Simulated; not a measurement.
**InSe2: a frozen normal mode**

This session takes InSe2 and sets out to freeze in mode 1 at growing amplitude.

Program: an electronic-structure code. Level of theory: DFT PBEsol, scalar-relativistic, plane waves, PAW. These are calculated values, not measurements.

2 further runs of the same task are left out: 1 that didn't finish, 1 set aside as unsound or not needed.

**1. Starting point**

Symmetry: P4/nmm, No. 129, tetragonal system. Conventional cell: a = 3.833 Å, b = 3.833 Å, c = 9.341 Å, α = 90.00°, β = 90.00°, γ = 90.00°. Around In (site symmetry 4mm) lie 5 Se at 2.79 to 3.16 Å. Around Se (site symmetry 4mm) lie 5 In at 2.79 to 3.16 Å. Se (site symmetry -4m2) is surrounded by 4 Se at 2.71 Å.

Coordinates:

```
In Se
1.0
     3.83279    0.00000    0.00000
     0.00000    3.83279    0.00000
     0.00000    0.00000    9.34051
In Se
2 4
Direct
  0.00000 0.50000 0.70511
  0.50000 0.00000 0.29489
  0.00000 0.50000 0.36699
  0.50000 0.00000 0.63301
  0.00000 0.00000 0.00000
  0.50000 0.50000 0.00000
```

It goes back to an entry of the Materials Project, which need not be the stable form.

It is the result of an earlier relaxation at this level (volume 22.87 Å³/atom; gap on the mesh: none (metal)).

**2. Zero of energy**

The reference gives a free energy of -32749.0273 eV, pressure -0.14 GPa, largest force 0.017 eV/Å and gap on the mesh none (metal). It was computed beforehand with the settings of the runs below.

**3. Next: a frozen normal mode**

Mode 1 of the phonon run on this cell, counted from the lowest, is frozen in: each atom moves by x times its row below, so x is the largest displacement.

```
atom      ux      uy     uz
 In1  -0.312  -0.312  0.000
 In2  -0.312  -0.312  0.000
 Se3  -0.254  -0.254  0.000
 Se4  -0.254  -0.254  0.000
 Se5   0.707   0.707  0.000
 Se6   0.707   0.707  0.000
```

**4. x = -0.400 Å**

input.yaml

```yaml
crystal:
  lattice:
    - [3.8327851473, 0.0, 0.0]
    - [0.0, 3.8327851473, 0.0]
    - [0.0, 0.0, 9.3405131992]
  atoms:
    - { symbol: In, position: [0.0325112412, 0.5325112412, 0.7051148767] }
    - { symbol: In, position: [0.5325112412, 0.0325112412, 0.2948851233] }
    - { symbol: Se, position: [0.0265266656, 0.5265266656, 0.3669879178] }
    - { symbol: Se, position: [0.5265266656, 0.0265266656, 0.6330120822] }
    - { symbol: Se, position: [-0.0737956086, -0.0737956086, 0.0] }
    - { symbol: Se, position: [0.4262043914, 0.4262043914, 0.0] }
basis:
  ecutwfc: 420
kpoints:
  mp_grid: { grid: [12, 12, 6] }
hamiltonian:
  xc: pbesol
scf:
  occupations: { method: gaussian, width: 0.15 }
output:
  forces: true
  stress: true
  eigenvalues: true
  write_density: true
  write_potential: true
  elf: true
  volumetric_format: npy
```

The run is started by

```
> dft run input.yaml --threads 2 --pin off --max-ram 5120MiB --backend cpu --events-out ev --progress --plain --runs-dir out
```

Standard output, shortened:

```text
Warning: RAYON_NUM_THREADS=2 ignored (pool sized by the plan → 2); use --threads N
[...]
Pseudopotentials: kind: paw
Pseudopotential: In, paw, valence charge 13, recommended cutoff 420 eV (normal), In.paw
Pseudopotential: Se, paw, valence charge 16, recommended cutoff 420 eV (normal), Se.paw
Functional definition: PBEsol
[...]
Crystal: 6 atoms, lattice volume = 137.214 Å³
Basis set: ecut = 420 eV, 2671 PW (Γ), exchange–correlation on 54×54×128 points (8 copies of the dense FFT grid, shifted against one another)
Bands: 54, of which v1, the nominal top of the filled ones, is band 45 counted from 1 (44 counted from 0)
Symmetry: 4 space group operations
Space group: Aem2 (ITA 39), of the structure as read, at distance tolerance 5.2e-5 Å
k-points: 172 of 864 (time reversal used)
[...]
SCF iter   1: F=—  HF=-32749.086225 eV  |F-HF|=—  |Δ(HF+E_count)|=         —  Δρ=4.08e-3  dr2=2.85e-2  ethr=1.77e-3  ⟨swp⟩=6.7  Hψ=34757  notcnv=0  defer=27
[...]
SCF iter   9: F=-32749.073911 eV  HF=-32749.073911 eV  |F-HF|=1.49e-8  |Δ(HF+E_count)|=   9.73e-8  Δρ=2.62e-6  dr2=2.70e-8  ethr=1.11e-10  ⟨swp⟩=8.1  Hψ=58673  notcnv=0
[...]
SCF converged after 9 iterations
Free energy (F): -32749.073911 eV
[...]
E sigma→0 (E₀):  -32749.065890 eV
Entropy (-TS):   -0.016043 eV (-2.674 meV/atom)
Fermi energy:    9.992720 eV
[...]
--- Forces (eV/Å), atoms counted from 1 ---
  atom   1  In     0.01075487     0.01075487     0.00111742
  atom   2  In     0.01075487     0.01075487    -0.00111742
  atom   3  Se     0.04381593     0.04381593    -0.00574186
  atom   4  Se     0.04381593     0.04381593     0.00574186
  atom   5  Se    -0.05456874    -0.05456874    -0.00000000
  atom   6  Se    -0.05456874    -0.05456874     0.00000000
[...]
--- Stress (GPa, compression-positive) ---
        0.091720      -0.196403      -0.000000
       -0.196403       0.091720       0.000000
       -0.000000       0.000000       0.310151
  P = ⅓ Tr σ = 0.1645 GPa (1.645 kbar)
--- Band table (eV; the first three rows and the last of 172) ---
[...]
```

Wall time 46 s (2 threads of Intel Xeon 6975P-C (Granite Rapids), shared host); peak memory 1.1 GiB.

Axes a, b and c in the maps are those of this run's conventional cell (a, b, c = 9.341, 5.420, 5.420 Å).

Density in a lattice plane of the grid's cell (edges 9.34 and 5.42 Å, at 0.250 of the third edge), which holds In and Se.

Ten even steps from '0' (0.03 e/Å³) to '9' (35.21 e/Å³):
```
000000000000000000000000
000000002510000012100000
000000004910000013100000
000000000100000000000000
000000000000000000000000
000000000000000000000000
000000000000000000000000
000000121000001520000000
000000131000001940000000
000000000000000100000000
000000000000000000000000
000000000000000000000000
```
Columns run along the first of these edges and rows up along the second, over one cell in 24 and 12 even steps from the bottom left corner. Atoms in the plane (fractional): In at (0.71, 0.78), In at (0.29, 0.28), Se at (0.37, 0.78), Se at (0.63, 0.28).

ELF in the same plane.

Ten even steps from '0' (0.00) to '9' (0.86):
```
543102789898511222321234
332003895389821300032123
110004884179822300032111
000003898799611221221000
211002578875212222221011
432112223331136775310124
543212322211589898720134
332123000312898359830023
111123000322897148840001
000012212211699789830000
211012222221257887520011
442101357763113332221123
```
Columns run along the first of these edges and rows up along the second, over one cell in 24 and 12 even steps from the bottom left corner. Atoms in the plane (fractional): In at (0.71, 0.78), In at (0.29, 0.28), Se at (0.37, 0.78), Se at (0.63, 0.28).

Both are smooth fields of the valence electrons: close to the nuclei they are not physical.

Maxima of ELF outside the ion cores: 0.86 in the shell around Se, 0.8 Å from Se.

**5. x = 0.300 Å**

input.yaml

```yaml
crystal:
  lattice:
    - [3.8327851473, 0.0, 0.0]
    - [0.0, 3.8327851473, 0.0]
    - [0.0, 0.0, 9.3405131992]
  atoms:
    - { symbol: In, position: [-0.0243834309, 0.4756165691, 0.7051148767] }
    - { symbol: In, position: [0.4756165691, -0.0243834309, 0.2948851233] }
    - { symbol: Se, position: [-0.0198949992, 0.4801050008, 0.3669879178] }
    - { symbol: Se, position: [0.4801050008, -0.0198949992, 0.6330120822] }
    - { symbol: Se, position: [0.0553467064, 0.0553467064, 0.0] }
    - { symbol: Se, position: [0.5553467064, 0.5553467064, 0.0] }
basis:
  ecutwfc: 420
kpoints:
  mp_grid: { grid: [12, 12, 6] }
hamiltonian:
  xc: pbesol
scf:
  occupations: { method: gaussian, width: 0.15 }
output:
  forces: true
  stress: true
  eigenvalues: true
```

The run is started by

```
> dft run input.yaml --threads 2 --pin off --max-ram 5120MiB --backend cpu --events-out ev --progress --plain --runs-dir out
```

Standard output, shortened:

```text
Warning: RAYON_NUM_THREADS=2 ignored (pool sized by the plan → 2); use --threads N
[...]
[... 4 set-up lines as earlier in the session ...]
[...]
Crystal: 6 atoms, lattice volume = 137.214 Å³
Basis set: ecut = 420 eV, 2671 PW (Γ), exchange–correlation on 54×54×128 points (8 copies of the dense FFT grid, shifted against one another)
Bands: 54, of which v1, the nominal top of the filled ones, is band 45 counted from 1 (44 counted from 0)
[... 2 set-up lines as earlier in the session ...]
k-points: 172 of 864 (time reversal used)
[...]
SCF iter   1: F=—  HF=-32749.066822 eV  |F-HF|=—  |Δ(HF+E_count)|=         —  Δρ=4.12e-3  dr2=2.90e-2  ethr=1.77e-3  ⟨swp⟩=6.6  Hψ=34627  notcnv=0  defer=34
[...]
SCF iter   9: F=-32749.054374 eV  HF=-32749.054374 eV  |F-HF|=1.82e-9  |Δ(HF+E_count)|=   6.64e-8  Δρ=2.24e-6  dr2=7.37e-9  ethr=8.18e-11  ⟨swp⟩=4.3  Hψ=33860  notcnv=0
[...]
SCF converged after 9 iterations
Free energy (F): -32749.054374 eV
[...]
E sigma→0 (E₀):  -32749.046430 eV
Entropy (-TS):   -0.015887 eV (-2.648 meV/atom)
Fermi energy:    9.955516 eV
[...]
--- Forces (eV/Å), atoms counted from 1 ---
  atom   1  In    -0.01734089    -0.01734089    -0.00726265
  atom   2  In    -0.01734089    -0.01734089     0.00726265
  atom   3  Se    -0.02686829    -0.02686829    -0.01132165
  atom   4  Se    -0.02686829    -0.02686829     0.01132165
  atom   5  Se     0.04420763     0.04420763     0.00000000
  atom   6  Se     0.04420763     0.04420763     0.00000000
[...]
--- Stress (GPa, compression-positive) ---
       -0.059064      -0.101347      -0.000000
       -0.101347      -0.059064       0.000000
       -0.000000       0.000000       0.246620
  P = ⅓ Tr σ = 0.0428 GPa (0.428 kbar)
--- Band table (eV; the first three rows and the last of 172) ---
[...]
```

Run time: 31 s. Hardware: 2 threads of Intel Xeon 6975P-C (Granite Rapids), shared host; peak memory 1.1 GiB.

**6. Changed: mp_grid.shift [0.5, 0.5, 0.5], xc r2scan**

Changes to input.yaml since step 5:

```diff
@@ -15,5 +15,5 @@
 kpoints:
-  mp_grid: { grid: [12, 12, 6] }
+  mp_grid: { grid: [12, 12, 6], shift: [0.5, 0.5, 0.5] }
 hamiltonian:
-  xc: pbesol
+  xc: r2scan
 scf:
@@ -22,3 +22,3 @@
   forces: true
+  eigenvalues: true
   stress: true
-  eigenvalues: true
```

The run is started by

```
> dft run input.yaml --threads 2 --pin off --max-ram 5120MiB --backend cpu --events-out ev --progress --plain --runs-dir out
```

Standard output, shortened:

```text
Warning: basis.ecutwfc = 420 eV is below the records' recommended 500 eV, and the density's cutoff is lower with it unless basis.ecutrho_ratio is high enough to keep the records' density cutoff: compare with a run at a higher cutoff
Warning: RAYON_NUM_THREADS=2 ignored (pool sized by the plan → 2); use --threads N
[...]
[... 1 set-up line as earlier in the session ...]
Pseudopotential: In, paw, valence charge 13, recommended cutoff 500 eV (meta_gga), In.paw
Pseudopotential: Se, paw, valence charge 16, recommended cutoff 500 eV (meta_gga), Se.paw
Functional definition: r2SCAN
[...]
Crystal: 6 atoms, lattice volume = 137.214 Å³
Basis set: ecut = 420 eV, 2671 PW (Γ), exchange–correlation on 108×108×256 points (64 copies of the dense FFT grid, shifted against one another)
Bands: 54, of which v1, the nominal top of the filled ones, is band 45 counted from 1 (44 counted from 0)
[... 2 set-up lines as earlier in the session ...]
k-points: 126 of 864 (time reversal used)
[...]
SCF iter   1: F=—  HF=-33137.751744 eV  |F-HF|=—  |Δ(HF+E_count)|=         —  Δρ=7.21e-3  dr2=9.54e-2  dr2_τ=1.05e-2  ethr=1.77e-3  ⟨swp⟩=6.5  Hψ=25023  notcnv=0  defer=9
[...]
SCF iter   9: F=-33137.781779 eV  HF=-33137.781779 eV  |F-HF|=2.92e-8  |Δ(HF+E_count)|=   2.91e-8  Δρ=4.95e-6  dr2=5.10e-8  dr2_τ=1.20e-9  ethr=1.11e-10  ⟨swp⟩=9.3  Hψ=30897  notcnv=0
[...]
SCF converged after 9 iterations
Free energy (F): -33137.781779 eV
[...]
E sigma→0 (E₀):  -33137.771070 eV
Entropy (-TS):   -0.021418 eV (-3.570 meV/atom)
Fermi energy:    10.073540 eV
[...]
--- Forces (eV/Å), atoms counted from 1 ---
  atom   1  In    -0.03257484    -0.03257484     0.01020795
  atom   2  In    -0.03257484    -0.03257484    -0.01020795
  atom   3  Se    -0.02238611    -0.02238611    -0.11257882
  atom   4  Se    -0.02238611    -0.02238611     0.11257882
  atom   5  Se     0.05495635     0.05495635    -0.00000000
  atom   6  Se     0.05495635     0.05495635     0.00000000
[...]
--- Stress (GPa, compression-positive) ---
        2.120273      -0.087033      -0.000000
       -0.087033       2.120273       0.000000
       -0.000000       0.000000       1.782475
  P = ⅓ Tr σ = 2.0077 GPa (20.077 kbar)
--- Band table (eV; the first three rows and the last of 126) ---
[...]
```

It took 32 s on 2 threads of Intel Xeon 6975P-C (Granite Rapids), shared host; peak memory 1 GiB.

| run | ending | energy change | pressure (GPa) | gap (eV) | force (eV/Å) | cycles | time |
| --- | --- | --- | --- | --- | --- | --- | --- |
| step 5 | converged | - | 0.0 | 0.00 | 0.06 | 9 | 31 s |
| variant | converged | not comparable | 2.0 | 0.00 | 0.12 | 9 | 32 s |

Total energies don't compare across a change of functional; the pressure goes from 0.0 to 2.0 GPa and the largest force goes from 0.06 to 0.12 eV/Å. The k-point mesh changed too. The cutoff is under what these potentials recommend, as the log warns, so basis error is mixed in.

**7. At x = -0.200 Å**

input.yaml

```yaml
crystal:
  lattice:
    - [3.8327851473, 0.0, 0.0]
    - [0.0, 3.8327851473, 0.0]
    - [0.0, 0.0, 9.3405131992]
  atoms:
    - { symbol: In, position: [0.0162556206, 0.5162556206, 0.7051148767] }
    - { symbol: In, position: [0.5162556206, 0.0162556206, 0.2948851233] }
    - { symbol: Se, position: [0.0132633328, 0.5132633328, 0.3669879178] }
    - { symbol: Se, position: [0.5132633328, 0.0132633328, 0.6330120822] }
    - { symbol: Se, position: [-0.0368978043, -0.0368978043, 0.0] }
    - { symbol: Se, position: [0.4631021957, 0.4631021957, 0.0] }
basis:
  ecutwfc: 420
kpoints:
  mp_grid: { grid: [12, 12, 6] }
hamiltonian:
  xc: pbesol
scf:
  occupations: { method: gaussian, width: 0.15 }
output:
  forces: true
  stress: true
  eigenvalues: true
```

The run is started by

```
> dft run input.yaml --threads 2 --pin off --max-ram 5120MiB --backend cpu --events-out ev --progress --plain --runs-dir out
```

Standard output, shortened:

```text
[...]
SCF converged after 9 iterations
Free energy (F): -32749.039591 eV
[...]
E sigma→0 (E₀):  -32749.031877 eV
Entropy (-TS):   -0.015428 eV (-2.571 meV/atom)
Fermi energy:    9.927074 eV
[...]
--- Forces (eV/Å), atoms counted from 1 ---
  atom   1  In     0.01620919     0.01620919    -0.01309514
  atom   2  In     0.01620919     0.01620919     0.01309514
  atom   3  Se     0.01421094     0.01421094    -0.01368158
  atom   4  Se     0.01421094     0.01421094     0.01368158
  atom   5  Se    -0.03041924    -0.03041924    -0.00000000
  atom   6  Se    -0.03041924    -0.03041924     0.00000000
[...]
--- Stress (GPa, compression-positive) ---
       -0.164823      -0.047044      -0.000000
       -0.047044      -0.164823       0.000000
       -0.000000       0.000000       0.165410
  P = ⅓ Tr σ = -0.0547 GPa (-0.547 kbar)
--- Band table (eV; the first three rows and the last of 172) ---
[...]
```

Run time: 30 s. Hardware: 2 threads of Intel Xeon 6975P-C (Granite Rapids), shared host; peak memory 1.1 GiB.

**8. Point x = 0.100 Å**

input.yaml

```yaml
crystal:
  lattice:
    - [3.8327851473, 0.0, 0.0]
    - [0.0, 3.8327851473, 0.0]
    - [0.0, 0.0, 9.3405131992]
  atoms:
    - { symbol: In, position: [-0.0081278103, 0.4918721897, 0.7051148767] }
    - { symbol: In, position: [0.4918721897, -0.0081278103, 0.2948851233] }
    - { symbol: Se, position: [-0.0066316664, 0.4933683336, 0.3669879178] }
    - { symbol: Se, position: [0.4933683336, -0.0066316664, 0.6330120822] }
    - { symbol: Se, position: [0.0184489021, 0.0184489021, 0.0] }
    - { symbol: Se, position: [0.5184489021, 0.5184489021, 0.0] }
basis:
  ecutwfc: 420
kpoints:
  mp_grid: { grid: [12, 12, 6] }
hamiltonian:
  xc: pbesol
scf:
  occupations: { method: gaussian, width: 0.15 }
output:
  forces: true
  stress: true
  eigenvalues: true
```

The run is started by

```
> dft run input.yaml --threads 2 --pin off --max-ram 5120MiB --backend cpu --events-out ev --progress --plain --runs-dir out
```

Standard output, shortened:

```text
[...]
SCF converged after 9 iterations
Free energy (F): -32749.030404 eV
[...]
E sigma→0 (E₀):  -32749.022695 eV
Entropy (-TS):   -0.015418 eV (-2.570 meV/atom)
Fermi energy:    9.912093 eV
[...]
--- Forces (eV/Å), atoms counted from 1 ---
  atom   1  In    -0.00962153    -0.00962153    -0.01583825
  atom   2  In    -0.00962153    -0.00962153     0.01583825
  atom   3  Se    -0.00599132    -0.00599132    -0.01546093
  atom   4  Se    -0.00599132    -0.00599132     0.01546093
  atom   5  Se     0.01561260     0.01561260    -0.00000000
  atom   6  Se     0.01561260     0.01561260     0.00000000
[...]
--- Stress (GPa, compression-positive) ---
       -0.224531      -0.012988      -0.000000
       -0.012988      -0.224531       0.000000
       -0.000000       0.000000       0.100566
  P = ⅓ Tr σ = -0.1162 GPa (-1.162 kbar)
--- Band table (eV; the first three rows and the last of 172) ---
[...]
```

It took 28 s on 2 threads of Intel Xeon 6975P-C (Granite Rapids), shared host; peak memory 1.1 GiB.

**9. x = 0.350 Å**

input.yaml

```yaml
crystal:
  lattice:
    - [3.8327851473, 0.0, 0.0]
    - [0.0, 3.8327851473, 0.0]
    - [0.0, 0.0, 9.3405131992]
  atoms:
    - { symbol: In, position: [-0.0284473361, 0.4715526639, 0.7051148767] }
    - { symbol: In, position: [0.4715526639, -0.0284473361, 0.2948851233] }
    - { symbol: Se, position: [-0.0232108324, 0.4767891676, 0.3669879178] }
    - { symbol: Se, position: [0.4767891676, -0.0232108324, 0.6330120822] }
    - { symbol: Se, position: [0.0645711575, 0.0645711575, 0.0] }
    - { symbol: Se, position: [0.5645711575, 0.5645711575, 0.0] }
basis:
  ecutwfc: 420
kpoints:
  mp_grid: { grid: [12, 12, 6] }
hamiltonian:
  xc: pbesol
scf:
  occupations: { method: gaussian, width: 0.15 }
output:
  forces: true
  stress: true
  eigenvalues: true
  write_density: true
  write_potential: true
  elf: true
  volumetric_format: npy
```

The run is started by

```
> dft run input.yaml --threads 2 --pin off --max-ram 5120MiB --backend cpu --events-out ev --progress --plain --runs-dir out
```

Standard output, shortened:

```text
Warning: RAYON_NUM_THREADS=2 ignored (pool sized by the plan → 2); use --threads N
[...]
[... 4 set-up lines as earlier in the session ...]
[...]
Crystal: 6 atoms, lattice volume = 137.214 Å³
Basis set: ecut = 420 eV, 2671 PW (Γ), exchange–correlation on 54×54×128 points (8 copies of the dense FFT grid, shifted against one another)
Bands: 54, of which v1, the nominal top of the filled ones, is band 45 counted from 1 (44 counted from 0)
[... 2 set-up lines as earlier in the session ...]
k-points: 172 of 864 (time reversal used)
[...]
SCF iter   1: F=—  HF=-32749.076057 eV  |F-HF|=—  |Δ(HF+E_count)|=         —  Δρ=4.10e-3  dr2=2.87e-2  ethr=1.77e-3  ⟨swp⟩=6.6  Hψ=34681  notcnv=0  defer=30
[...]
SCF iter   9: F=-32749.063657 eV  HF=-32749.063657 eV  |F-HF|=5.35e-9  |Δ(HF+E_count)|=   8.15e-8  Δρ=2.42e-6  dr2=1.58e-8  ethr=1.11e-10  ⟨swp⟩=8.1  Hψ=58643  notcnv=0
[...]
SCF converged after 9 iterations
Free energy (F): -32749.063657 eV
[...]
E sigma→0 (E₀):  -32749.055634 eV
Entropy (-TS):   -0.016046 eV (-2.674 meV/atom)
Fermi energy:    9.973862 eV
[...]
--- Forces (eV/Å), atoms counted from 1 ---
  atom   1  In    -0.01518582    -0.01518582    -0.00323837
  atom   2  In    -0.01518582    -0.01518582     0.00323837
  atom   3  Se    -0.03501968    -0.03501968    -0.00890215
  atom   4  Se    -0.03501968    -0.03501968     0.00890215
  atom   5  Se     0.05020368     0.05020368    -0.00000000
  atom   6  Se     0.05020368     0.05020368     0.00000000
[...]
--- Stress (GPa, compression-positive) ---
        0.011992      -0.142916      -0.000000
       -0.142916       0.011992       0.000000
       -0.000000       0.000000       0.280686
  P = ⅓ Tr σ = 0.1016 GPa (1.016 kbar)
--- Band table (eV; the first three rows and the last of 172) ---
[...]
```

Run time: 45 s. Hardware: 2 threads of Intel Xeon 6975P-C (Granite Rapids), shared host; peak memory 1.1 GiB.

The maps below are laid out on this run's own conventional cell (a, b, c = 9.341, 5.420, 5.420 Å).

Density in a lattice plane of the grid's cell (edges 9.34 and 5.42 Å, at 0.250 of the third edge), which holds In and Se.

Ten even steps from '0' (0.04 e/Å³) to '9' (36.81 e/Å³):
```
000000000000000000000000
000000000100000000000000
000000004910000013100000
000000002410000012100000
000000000000000000000000
000000000000000000000000
000000000000000000000000
000000000000000100000000
000000131000001940000000
000000121000001420000000
000000000000000000000000
000000000000000000000000
```
Columns run along the first of these edges and rows up along the second, over one cell in 24 and 12 even steps from the bottom left corner. Atoms in the plane (fractional): In at (0.71, 0.72), In at (0.29, 0.22), Se at (0.37, 0.73), Se at (0.63, 0.23).

ELF in the same plane.

Ten even steps from '0' (0.00) to '9' (0.86):
```
211001578886212222221012
000003898799611221231000
110004883179822300032111
332003895389821300032123
543102689898411222321234
442101357763113432221123
221012222221268887510011
000013212211699789830000
111123000322897138840001
332123000312898359830023
543212322211489898620134
432112223431136775310124
```
Columns run along the first of these edges and rows up along the second, over one cell in 24 and 12 even steps from the bottom left corner. Atoms in the plane (fractional): In at (0.71, 0.72), In at (0.29, 0.22), Se at (0.37, 0.73), Se at (0.63, 0.23).

Both are smooth fields of the valence electrons: close to the nuclei they are not physical.

Maxima of ELF outside the ion cores: 0.86 in the shell around Se, 0.8 Å from Se.

(Continued in part 2 of 2.)
